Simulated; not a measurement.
# C3N4: lattice vibrations and screening, part 3 of 4

Aim: for C3N4, relax the cell, relax to small forces and stress, get the zone-centre modes and read the electric field gradients at the nuclei.

DFT LDA, scalar-relativistic, plane waves, PAW. Earlier steps stand in the parts before.

## 5. A stricter relaxation

The response runs start from a cell at rest, found with their own mesh and filling of the bands.

File input.yaml:

```yaml
crystal:
  lattice:
    - [2.3625157711, 1.3639991164, 3.069702033]
    - [-2.3625157711, 1.3639991164, 3.069702033]
    - [0.0, -2.7279982328, 3.069702033]
  atoms:
    - { symbol: C, position: [0.4907364994, 0.4907364994, 0.0180267633] }
    - { symbol: C, position: [0.4907364994, 0.0180267633, 0.4907364994] }
    - { symbol: C, position: [0.0180267633, 0.4907364994, 0.4907364994] }
    - { symbol: "N", position: [0.6600128921, 0.1700344105, 0.1700344105] }
    - { symbol: "N", position: [0.1700344105, 0.1700344105, 0.6600128921] }
    - { symbol: "N", position: [0.6654175249, 0.6654175249, 0.6654175249] }
    - { symbol: "N", position: [0.1700344105, 0.6600128921, 0.1700344105] }
basis:
  ecutwfc: 420
kpoints:
  mp_grid: { grid: [6, 6, 6] }
hamiltonian:
  xc: lda
scf:
  occupations: { method: fixed }
output:
  forces: true
  stress: true
  eigenvalues: true
relax:
  adjacent_minimum: "off"
  f_tol: 0.001
  max_steps: 60
  cell: { stress_tol: 0.01 }
```

The run is started by

```bash
dft run input.yaml --threads 2 --pin off --max-ram 6144MiB --backend cpu --events-out ev --progress --plain --runs-dir out
```

Output, cut to the lines that bear on the results:

```text
Warning: RAYON_NUM_THREADS=2 ignored (pool sized by the plan → 2); use --threads N
[...]
Pseudopotentials: kind: paw
Pseudopotential: C, paw, valence charge 4, recommended cutoff 420 eV (normal), C.paw
Pseudopotential: N, paw, valence charge 5, recommended cutoff 420 eV (normal), N.paw
Functional definition: SPW92
[...]
Crystal: 7 atoms, lattice volume = 59.352 Å³
Basis set: ecut = 420 eV, 1163 PW (Γ)
[...]
    - { symbol: C, position: [0.4907364994000001, 0.01802676330000008, 0.4907364994000001] }
    - { symbol: C, position: [0.01802676330000008, 0.4907364994000001, 0.4907364994000001] }
    - { symbol: N, position: [0.6600128921000001, 0.17003441050000004, 0.17003441050000007] }
    - { symbol: N, position: [0.1700344105000001, 0.1700344105000001, 0.6600128921000001] }
    - { symbol: N, position: [0.6654175249000001, 0.6654175249000001, 0.6654175249000002] }
    - { symbol: N, position: [0.17003441050000004, 0.6600128921000001, 0.17003441050000007] }
```

Wall time 6.2 s (2 threads of Arm Neoverse V1, shared host); peak memory 0.34 GiB.

Step by step:

| step | energy from step 1 (eV/cell) | largest force component (eV/Å) | pressure (GPa) | volume (Å³) |
| --- | --- | --- | --- | --- |
| 1 | 0.0000 | 0.0009 | 0.00 | 59.35 |
| 2 | 0.0000 | 0.0010 | 0.00 | 59.35 |

Step 1 is the start. Step 2 repeats the geometry before it on a plane-wave basis chosen anew for that cell, so its energy need not be comparable with the rows above.

Lengths and angles in the start's conventional setting:

|  | before | after | change |
| --- | --- | --- | --- |
| a (Å) | 4.725 | 4.725 | 0.0 % |
| b (Å) | 4.725 | 4.725 | 0.0 % |
| c (Å) | 9.209 | 9.209 | 0.0 % |
| volume (Å³/atom) | 8.48 | 8.48 | 0.0 % |
| shortest distance (Å) | 1.314 | 1.314 | 0.0 % |
| space group (0.01 Å) | R3m | R3m | same |

Forces and stress were held to the start's 6 operations: a distortion of lower symmetry was not tested.

## 6. Zone-centre modes

input.yaml: that of step 5 with these lines changed.

```diff
@@ -22,9 +22,7 @@
 output:
-  forces: true
-  stress: true
   eigenvalues: true
-relax:
-  adjacent_minimum: "off"
-  f_tol: 0.001
-  max_steps: 60
-  cell: { stress_tol: 0.01 }
+phonons:
+  method: dfpt
+  dielectric: true
+  rigid_motions: translations
+  eigenvectors: true
```

The run is started by

```bash
dft run input.yaml --threads 2 --pin off --max-ram 6144MiB --backend cpu --events-out ev --progress --plain --runs-dir out
```

Output:

```text
Warning: RAYON_NUM_THREADS=2 ignored (pool sized by the plan → 2); use --threads N
Engine: dft, aarch64-unknown-linux-gnu
Pseudopotentials: kind: paw
Pseudopotential: C, paw, valence charge 4, recommended cutoff 420 eV (normal), C.paw
Pseudopotential: N, paw, valence charge 5, recommended cutoff 420 eV (normal), N.paw
Functional definition: SPW92
  exchange = slater_x
  correlation = pw_c
Crystal: 7 atoms, lattice volume = 59.352 Å³
Basis set: ecut = 420 eV, 1163 PW (Γ), exchange–correlation on 60×60×60 points (8 copies of the dense FFT grid, shifted against one another)
Bands: 23, of which v1, the nominal top of the filled ones, is band 16 counted from 1 (15 counted from 0)
Symmetry: 6 space group operations
k-points: 112 of 216 (irreducible under 1 space group operation, time reversal used)
Non-local potential: C, projectors of the file, l = 0: 2, l = 1: 2, l = 2: 1
Non-local potential: N, projectors of the file, l = 0: 2, l = 1: 2, l = 2: 1
PAW form: soft (Blöchl's): semilocal exchange-correlation on the pseudo side does not see the compensation charge
PAW frozen core: C, regenerated for the run's functional, and the local potential with it (the file was generated under x = pbe(κ = 0.804, μ = 0.2195149727645171), c = pbe(β = 0.06672455060314922))
PAW frozen core: N, regenerated for the run's functional, and the local potential with it (the file was generated under x = pbe(κ = 0.804, μ = 0.2195149727645171), c = pbe(β = 0.06672455060314922))
PAW one-centre angular grid: C, 110 points (default); XC on 64 Gauss nodes
PAW one-centre angular grid: N, 110 points (default); XC on 64 Gauss nodes
Initial density: superposition of atomic densities (neutral atoms: chi_scale 0, normalization atom), corrected by the library's trained network
Initial wavefunctions: pseudopotential atomic-orbital guess
Functional: x = slater, c = lda
SCF iter   1: F=—  HF=-2222.731566 eV  |F-HF|=—  |Δ(HF+E_count)|=         —  Δρ=1.74e-2  dr2=1.36e-1  ethr=1.77e-3  ⟨swp⟩=4.8  Hψ=10546  notcnv=0  defer=547
preconditioner: auto → none  [insulator: Δε(μ)=1.144 eV  Ē_g=16.309 eV  n_scr=14 (ndim 8)  ℏωp=27.3 eV  f_vac=0.010  ε∞_Penn≈3.8]
SCF iter   2: F=—  HF=-2222.699681 eV  |F-HF|=—  |Δ(HF+E_count)|=   3.19e-2  Δρ=1.21e-2  dr2=5.32e-2  ethr=4.26e-4  ⟨swp⟩=2.0  Hψ=4628  notcnv=0  defer=535
SCF iter   3: F=—  HF=-2222.687931 eV  |F-HF|=—  |Δ(HF+E_count)|=   1.18e-2  Δρ=4.70e-3  dr2=7.62e-3  ethr=1.66e-4  ⟨swp⟩=2.0  Hψ=4077  notcnv=0  defer=560
SCF iter   4: F=—  HF=-2222.685847 eV  |F-HF|=—  |Δ(HF+E_count)|=   2.08e-3  Δρ=1.97e-3  dr2=1.12e-3  ethr=2.38e-5  ⟨swp⟩=2.0  Hψ=3721  notcnv=0  defer=560
SCF iter   5: F=—  HF=-2222.685532 eV  |F-HF|=—  |Δ(HF+E_count)|=   3.16e-4  Δρ=4.32e-4  dr2=3.85e-5  ethr=3.50e-6  ⟨swp⟩=2.2  Hψ=3908  notcnv=0  defer=553
SCF iter   6: F=—  HF=-2222.685523 eV  |F-HF|=—  |Δ(HF+E_count)|=   8.53e-6  Δρ=1.02e-4  dr2=1.71e-6  ethr=1.20e-7  ⟨swp⟩=2.4  Hψ=4203  notcnv=0  defer=235
SCF iter   7: F=—  HF=-2222.685523 eV  |F-HF|=—  |Δ(HF+E_count)|=   1.99e-7  Δρ=1.56e-5  dr2=3.85e-8  ethr=5.34e-9  ⟨swp⟩=2.2  Hψ=4299  notcnv=0  defer=229
SCF iter   8: F=—  HF=-2222.685523 eV  |F-HF|=—  |Δ(HF+E_count)|=   4.30e-9  Δρ=2.30e-6  dr2=1.16e-9  ethr=1.20e-10  ⟨swp⟩=2.9  Hψ=4422  notcnv=0  defer=229
SCF iter   9: F=-2222.685523 eV  HF=-2222.685523 eV  |F-HF|=1.18e-11  |Δ(HF+E_count)|=  7.23e-11  Δρ=2.52e-7  dr2=2.33e-11  ethr=1.00e-12  ⟨swp⟩=14.0  Hψ=16805  notcnv=0
SCF 1 converged in 9 iterations: F = -2222.685523 eV  dr2 = 2.33e-11
NSCF: frozen V_eff on 6 k-points
DFPT response loops at Γ: preconditioner auto → none (the input reference at scf.mixing.eps_inf says where Resta's filter doesn't serve); β = 0.50; Broyden in place of MSR1
── the response to a field inside a basis, on 6×6×6 k-points: an SCF that follows is theirs, and a resumed run solves both again ──
Bands: 17, of which v1, the nominal top of the filled ones, is band 16 counted from 1 (15 counted from 0)
k-points: 28 of 216 (time reversal used)
Initial density: handed on by an earlier stage of this run
Initial wavefunctions: pseudopotential atomic-orbital guess (no wavefunctions were taken with the density)
Eigensolver: Dense (28 Hₖ)
SCF iter   1: F=—  HF=-2222.690811 eV  |F-HF|=—  |Δ(HF+E_count)|=         —  Δρ=4.62e-4  dr2=2.31e-5  ethr=1.00e-1
preconditioner: auto → none  [insulator: Δε(μ)=1.109 eV  Ē_g=11.851 eV  n_scr=14 (ndim 8)  ℏωp=27.3 eV  f_vac=0.004  ε∞_Penn≈6.3]
SCF iter   2: F=—  HF=-2222.690810 eV  |F-HF|=—  |Δ(HF+E_count)|=   1.60e-6  Δρ=2.12e-4  dr2=4.39e-6  ethr=7.21e-8
SCF iter   3: F=—  HF=-2222.690811 eV  |F-HF|=—  |Δ(HF+E_count)|=   1.14e-6  Δρ=4.90e-5  dr2=7.88e-7  ethr=1.37e-8
SCF iter   4: F=-2222.690811 eV  HF=-2222.690811 eV  |F-HF|=6.00e-8  |Δ(HF+E_count)|=   1.61e-7  Δρ=1.48e-5  dr2=8.53e-8  ethr=2.46e-9
SCF 1 converged in 4 iterations: F = -2222.690811 eV  dr2 = 8.53e-8
DFPT response loops at Γ: mixed as the last ones told, above
SCF converged after 9 iterations
Free energy (F): -2222.685523 eV
Harris-Foulkes:  -2222.685523 eV  (|F-HF|=1.18e-11)
Internal energy: -2222.685523 eV  (E = F + TS)
E sigma→0 (E₀):  -2222.685523 eV
Fermi energy:    6.832701 eV
--- Per-component energies (eV) ---
  E_band       = -100.870333
  E_kinetic    = 800.810624
  E_local      = -1509.191746  (includes V_loc(G=0)·N_el)
  E_nonlocal   = 275.204349
  E_hartree    = 456.779568
  E_xc         = -375.890272
  E_vxc        = -475.373602  (∫ρ·V_xc dr)
  E_paw        = -750.295146  (= ΣΔE_a)
  E_vpaw       = -105.879485  (= ΣTr[D̂ρ^β])
  E_aug_tail   = 0.000420  (compensation charges beyond the density's cutoff)
  E_ewald      = -1120.611995
  E_core_change = 0.508674  (= ΣΔE_core)
  E_smearing   = -0.000000  (= −TS)
  E_closure    = 0.000000  (closes the sum)
  Σ components = -2222.685523   (vs F -2222.685523, Δ=0.00e0)
--- Band table (eV; the first three rows and the last of 112) ---
  k-point 0: bands = ["-16.0863", "-11.5895", "-11.1089", "-11.1089", "-7.8362", "-7.8362", "-2.4361", "-0.8153", "-0.2502", "-0.2141", "-0.2141", "2.4831", "2.4831", "3.5959", "6.8327", "6.8327", "7.8585", "7.8585", "11.3108", "13.1089", "13.5695", "13.6239", "13.6239"]
  k-point 1: bands = ["-15.9374", "-12.3481", "-11.2012", "-10.8158", "-7.5311", "-7.2331", "-2.6575", "-0.9082", "-0.7549", "-0.3725", "0.2418", "1.8280", "2.3129", "3.9247", "6.2827", "6.7295", "8.2358", "8.3650", "11.6600", "13.3086", "13.6493", "14.2121", "14.2537"]
  k-point 2: bands = ["-15.5285", "-13.3773", "-11.3606", "-10.7177", "-6.8290", "-5.8243", "-3.2920", "-2.3386", "-0.5822", "-0.5770", "0.8601", "1.3655", "2.0172", "4.0964", "4.9120", "6.4969", "9.0092", "9.5856", "12.5690", "13.4844", "13.8893", "15.5884", "15.8512"]
  k-point 111: bands = ["-15.7539", "-11.7012", "-11.2320", "-11.2320", "-7.9470", "-7.9470", "-3.0365", "-2.3662", "-0.2789", "-0.1809", "-0.1809", "3.3576", "3.3576", "4.2836", "6.7819", "6.7819", "8.5393", "8.5393", "13.4586", "13.9039", "13.9039", "14.1385", "17.1788"]
--- Phonons (Γ-DFPT): 7 representative perturbations + reference, on 112 of 216 k-points (Σ response iterations 22) ---
  k mesh reduced under 1 symmetry operation, with k and −k counted as one. Each operation leaves every solved perturbation unchanged. A smaller set is not considered because the run solves the response to a homogeneous field
  ASR residual: 1.089e-4 → 0.000e0 eV/Å²; symmetrization residual: 1.855e-6 eV/Å²
  ASR residual per site (eV/Å²): 1.09e-4 1.00e-4 1.00e-4 3.83e-5 4.92e-5 1.07e-4 3.83e-5
  Γ frequencies (cm⁻¹): -232.87 -232.87 0.00 0.00 0.00 433.64 471.21 691.51 691.51 709.40 709.40 788.76 1055.68 1108.46 1108.46 1325.05 1325.05 1349.42 1374.12 1550.42 1550.42
  ε∞ (high-frequency dielectric tensor):
        6.286002     0.000000     0.000000
        0.000000     6.286002    -0.000000
        0.000000    -0.000000     2.770170
  softest optical mode at Γ: -232.87 cm⁻¹; the repairs (sum rule, projections) moved no ω² at Γ by more than (1.87 cm⁻¹)²
  Born effective charges Z* (e; rows j = field, columns β = displacement):
    site 0:
         1.86363    0.00000    0.00000
         0.00000    4.24077   -0.10368
         0.00000    0.03967    0.56078
    site 1:
         3.64648   -1.02933   -0.08979
        -1.02933    2.45791    0.05184
         0.03436   -0.01984    0.56078
    site 2:
         3.64648    1.02933    0.08979
         1.02933    2.45791    0.05184
        -0.03436   -0.01984    0.56078
    site 3:
        -1.56446    0.86419    0.02321
         0.86419   -2.56233    0.01340
        -0.01585   -0.00915   -0.39074
    site 4:
        -3.06127   -0.00000   -0.00000
        -0.00000   -1.06552   -0.02681
        -0.00000    0.01830   -0.39074
    site 5:
        -2.96641   -0.00000   -0.00000
        -0.00000   -2.96641   -0.00000
        -0.00000    0.00000   -0.51013
    site 6:
        -1.56446   -0.86419   -0.02321
        -0.86419   -2.56233    0.01340
         0.01585   -0.00915   -0.39074
  Z* charge neutrality: 3.803e-3 e pre-enforcement
  solved inside a basis spanned on kpoints, on 6×6×6 k-points, its susceptibility summed on 10×10×10: ε∞ is read to err by 2.1e-2, Z* by 2.4e-2 e (field_mesh: kpoints solves on kpoints); Z* is corrected for what the basis lacks
  optical modes at Γ without the LO–TO term, one row a degenerate level:
      ω (cm⁻¹)  modes    IR ((D/Å)²/amu)
       -232.87      2             0.0002
        433.64      1             0.0000
        471.21      1             0.1479
        691.51      2             6.6257
        709.40      2             0.8135
        788.76      1             2.8507
       1055.68      1             0.0009
       1108.46      2            99.2700
       1325.05      2            23.9306
       1349.42      1             0.0000
       1374.12      1             0.0064
       1550.42      2            73.9750
  optical modes at Γ + LO–TO along q̂ = [1.0000, 0.0000, 0.0000]:
      ω (cm⁻¹)  modes    IR ((D/Å)²/amu)
       -232.87      1             0.0001
       -232.87      1             0.0000
        433.64      1             0.0000
        471.21      1             0.1479
        691.51      1             3.3129
        699.45      1             1.0439
        709.40      1             0.4067
        711.27      1             0.4927
        788.76      1             2.8507
       1055.68      1             0.0009
       1108.46      1            49.6350
       1196.08      1            22.2746
       1325.05      1            11.9653
       1349.42      1             0.0000
       1353.90      1            13.5669
       1374.12      1             0.0064
       1550.42      1            36.9875
       1641.88      1            64.9293
  optical modes at Γ + LO–TO along q̂ = [0.0000, 1.0000, 0.0000]:
      ω (cm⁻¹)  modes    IR ((D/Å)²/amu)
       -232.87      1             0.0001
       -232.87      1             0.0000
        433.64      1             0.0000
        471.21      1             0.1479
        691.51      1             3.3129
        699.45      1             1.0439
        709.40      1             0.4067
        711.27      1             0.4927
        788.76      1             2.8507
       1055.68      1             0.0009
       1108.46      1            49.6350
       1196.08      1            22.2746
       1325.05      1            11.9653
       1349.42      1             0.0000
       1353.90      1            13.5669
       1374.12      1             0.0064
       1550.42      1            36.9875
       1641.88      1            64.9293
  optical modes at Γ + LO–TO along q̂ = [0.0000, 0.0000, 1.0000]:
      ω (cm⁻¹)  modes    IR ((D/Å)²/amu)
       -232.87      2             0.0002
        433.64      1             0.0000
        473.07      1             0.1238
        691.51      2             6.6257
        709.40      2             0.8135
        811.96      1             2.8743
       1055.69      1             0.0010
       1108.46      2            99.2700
       1325.05      2            23.9306
       1349.42      1             0.0000
       1374.15      1             0.0068
       1550.42      2            73.9750
```

It took 1.8 min on 2 threads of Arm Neoverse V1, shared host; peak memory 0.83 GiB.

The optical modes at Γ, the three translations left out and without the macroscopic field of LO modes (i: imaginary):

```
cm⁻¹  modes  IR intensity ((D/Å)²/amu)
233i      2                       0.00
 434      1                       0.00
 471      1                       0.15
 692      2                       6.63
 709      2                       0.81
 789      1                       2.85
1056      1                       0.00
1108      2                      99.27
1325      2                      23.93
1349      1                       0.00
1374      1                       0.01
1550      2                      73.97
```

Displacements in the most unstable mode (233i cm⁻¹), eigenvector over the root of the mass, scaled so that the longest move is 1. It is one member of a degenerate level, so its direction within the level is arbitrary.

```
atom     x     y      z
  C1  0.00  0.00  -0.11
  C2  0.00  0.00   0.23
  C3  0.00  0.00  -0.12
  N4  0.00  0.00   0.54
  N5  0.00  0.00   0.46
  N6  0.00  0.00   0.00
  N7  0.00  0.00  -1.00
```

Displacements in the highest mode (1550 cm⁻¹), eigenvector over the root of the mass, scaled so that the longest move is 1. It is one member of a degenerate level, so its direction within the level is arbitrary.

```
atom      x      y      z
  C1  -0.13   0.09   0.01
  C2   0.39   0.78  -0.01
  C3  -0.47   0.88   0.00
  N4   0.19  -0.59   0.00
  N5   0.08  -0.33   0.00
  N6   0.00  -0.03   0.00
  N7  -0.09  -0.56   0.00
```

Born effective charges (e), diagonal parts, one row a distinct site:

```
atom   Z*xx   Z*yy   Z*zz   mean
  C1   1.86   4.24   0.56   2.22
  N4  -1.56  -2.56  -0.39  -1.51
  N6  -2.97  -2.97  -0.51  -2.15
```

(Continued in part 4 of 4.)
